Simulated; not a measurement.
**NbCr2: a trial structure relaxed**

Aim: relax NbCr2 from this start, structure listed in a database for this formula (P6_3/mmc, No. 194), and see where it ends.

Method: DFT PBE, scalar-relativistic, plane waves, PAW.

## Step 1: Starting point

The structure is hexagonal, space group P6_3/mmc (No. 194). Conventional cell: a = 4.888 Å, b = 4.888 Å, c = 8.045 Å, α = 90.00°, β = 90.00°, γ = 120.00°. Around Nb (site symmetry 3m) lie 12 Cr at 2.85 to 2.89 Å and 4 Nb at 2.98 to 3.07 Å. Cr (site symmetry -3m) is surrounded by 6 Cr at 2.47 Å. Around Cr (site symmetry mm2) lie 6 Cr at 2.40 to 2.49 Å.

Coordinates:

```cif
data_structure
_symmetry_space_group_name_H-M 'P 1'
_symmetry_Int_Tables_number 1
_cell_length_a 4.8882
_cell_length_b 4.8882
_cell_length_c 8.0455
_cell_angle_alpha 90.000
_cell_angle_beta 90.000
_cell_angle_gamma 120.000
_cell_volume 166.49
loop_
_atom_site_label
_atom_site_type_symbol
_atom_site_fract_x
_atom_site_fract_y
_atom_site_fract_z
_atom_site_occupancy
Nb1 Nb 0.66667 0.33333 0.94099 1
Nb2 Nb 0.33333 0.66667 0.05901 1
Nb3 Nb 0.33333 0.66667 0.44099 1
Nb4 Nb 0.66667 0.33333 0.55901 1
Cr1 Cr 0.00000 0.00000 0.00000 1
Cr2 Cr 0.00000 0.00000 0.50000 1
Cr3 Cr 0.16958 0.33917 0.75000 1
Cr4 Cr 0.66083 0.83042 0.75000 1
Cr5 Cr 0.16958 0.83042 0.75000 1
Cr6 Cr 0.83042 0.66083 0.25000 1
Cr7 Cr 0.33917 0.16958 0.25000 1
Cr8 Cr 0.83042 0.16958 0.25000 1
```

## Step 2: A first look at the start

File input.yaml:

```yaml
crystal:
  lattice:
    - [4.8882327081, 0.0, 0.0]
    - [-2.444116354, 4.2333337048, 0.0]
    - [0.0, 0.0, 8.0454899]
  atoms:
    - { symbol: Nb, position: [0.66666667, 0.33333333, 0.94098777] }
    - { symbol: Nb, position: [0.33333333, 0.66666667, 0.05901223] }
    - { symbol: Nb, position: [0.33333333, 0.66666667, 0.44098777] }
    - { symbol: Nb, position: [0.66666667, 0.33333333, 0.55901223] }
    - { symbol: Cr, position: [0.0, 0.0, 0.0], spin: 3.0 }
    - { symbol: Cr, position: [0.0, 0.0, 0.5], spin: 3.0 }
    - { symbol: Cr, position: [0.16958298, 0.33916596, 0.75], spin: 3.0 }
    - { symbol: Cr, position: [0.66083404, 0.83041702, 0.75], spin: 3.0 }
    - { symbol: Cr, position: [0.16958298, 0.83041702, 0.75], spin: 3.0 }
    - { symbol: Cr, position: [0.83041702, 0.66083404, 0.25], spin: 3.0 }
    - { symbol: Cr, position: [0.33916596, 0.16958298, 0.25], spin: 3.0 }
    - { symbol: Cr, position: [0.83041702, 0.16958298, 0.25], spin: 3.0 }
basis:
  ecutwfc: 420
kpoints:
  mp_grid: { grid: [6, 6, 2] }
hamiltonian:
  xc: pbe
scf:
  occupations: { method: gaussian, width: 0.1 }
  lower_state_search: "off"
output:
  forces: true
  stress: true
  eigenvalues: true
  populations: true
magnetization:
  spin_polarized: true
```

Started as:

```sh
$ dft run input.yaml --threads 1 --pin off --max-ram 2560MiB --backend cpu --events-out ev --progress --plain --runs-dir out
```

Standard output (excerpt; [...] marks lines left out):

```text
Warning: RAYON_NUM_THREADS=1 ignored (pool sized by the plan → 1); use --threads N
[...]
Pseudopotentials: kind: paw
Pseudopotential: Nb, paw, valence charge 13, recommended cutoff 420 eV (normal), Nb.paw
Pseudopotential: Cr, paw, valence charge 14, recommended cutoff 420 eV (normal), Cr.paw
Functional definition: PBE
[...]
Crystal: 12 atoms, lattice volume = 166.490 Å³
Basis set: ecut = 420 eV, 3261 PW (Γ), exchange–correlation on 72×72×108 points (8 copies of the dense FFT grid, shifted against one another)
Bands: 113, of which v1, the nominal top of the filled ones, is band 82 counted from 1 (81 counted from 0)
Symmetry: 24 space group operations
Space group: P63/mmc (ITA 194), of the structure as read, at distance tolerance 5.5e-5 Å
Magnetic group: BNS 194.263 (UNI 1493), of the structure as read, at distance tolerance 5.5e-5 Å
k-points: 14 of 72
[...]
WARN: the starting moments were not kept: the SCF closed with an absolute magnetisation of 8.8e-5 μB, where they sum to 24 μB in size (8 sites). That is at most 0.1 of that sum. Measured as dr2_m measures the in/out step, that magnetisation stands 6.4e-10 eV from none, at or under the [...]
  atom   6  Cr     0.00000000     0.00000000     0.00000000
  atom   7  Cr     0.00000000     0.04586613     0.00000000
  atom   8  Cr    -0.03972123    -0.02293306    -0.00000000
[...]
--- Stress (GPa, compression-positive) ---
        1.722450      -0.000000      -0.000000
       -0.000000       1.722450       0.000000
       -0.000000       0.000000       2.736352
  P = ⅓ Tr σ = 2.0604 GPa (20.604 kbar)
--- Band table (eV; the first three rows and the last of 28) ---
[...]
--- Löwdin populations: 12 sites ---
  site symbol       q [e]    m [muB]
     0     Nb     12.9140    -0.0000
     1     Nb     12.9140    -0.0000
     2     Nb     12.9140    -0.0000
     3     Nb     12.9140    -0.0000
     4     Cr     13.9046     0.0000
     5     Cr     13.9046     0.0000
     6     Cr     13.9197     0.0000
     7     Cr     13.9197     0.0000
     8     Cr     13.9197     0.0000
     9     Cr     13.9197     0.0000
    10     Cr     13.9197     0.0000
    11     Cr     13.9197     0.0000
  spilling = 0.006199 (of n_electrons = 164.000000)
```

It took 24 s on 1 thread of AMD EPYC 9R45 (Zen 5), shared host; peak memory 0.78 GiB.

Site by site:

| atom | Löwdin electrons |
| --- | --- |
| Nb1 | 12.91 |
| Nb2 | 12.91 |
| Nb3 | 12.91 |
| Nb4 | 12.91 |
| Cr5 | 13.90 |
| Cr6 | 13.90 |
| Cr7 | 13.92 |
| Cr8 | 13.92 |
| Cr9 | 13.92 |
| Cr10 | 13.92 |
| Cr11 | 13.92 |
| Cr12 | 13.92 |

The Löwdin counts miss 1.02 of the 164 electrons, which the atomic orbitals do not span, so they are no charges.

From the probe: pressure 2.1 GPa, largest force 0.06 eV/Å, gap on this mesh none (metal). The gap decides the next run's mesh: 12×12×6 points.

(Continued in part 2 of 3.)
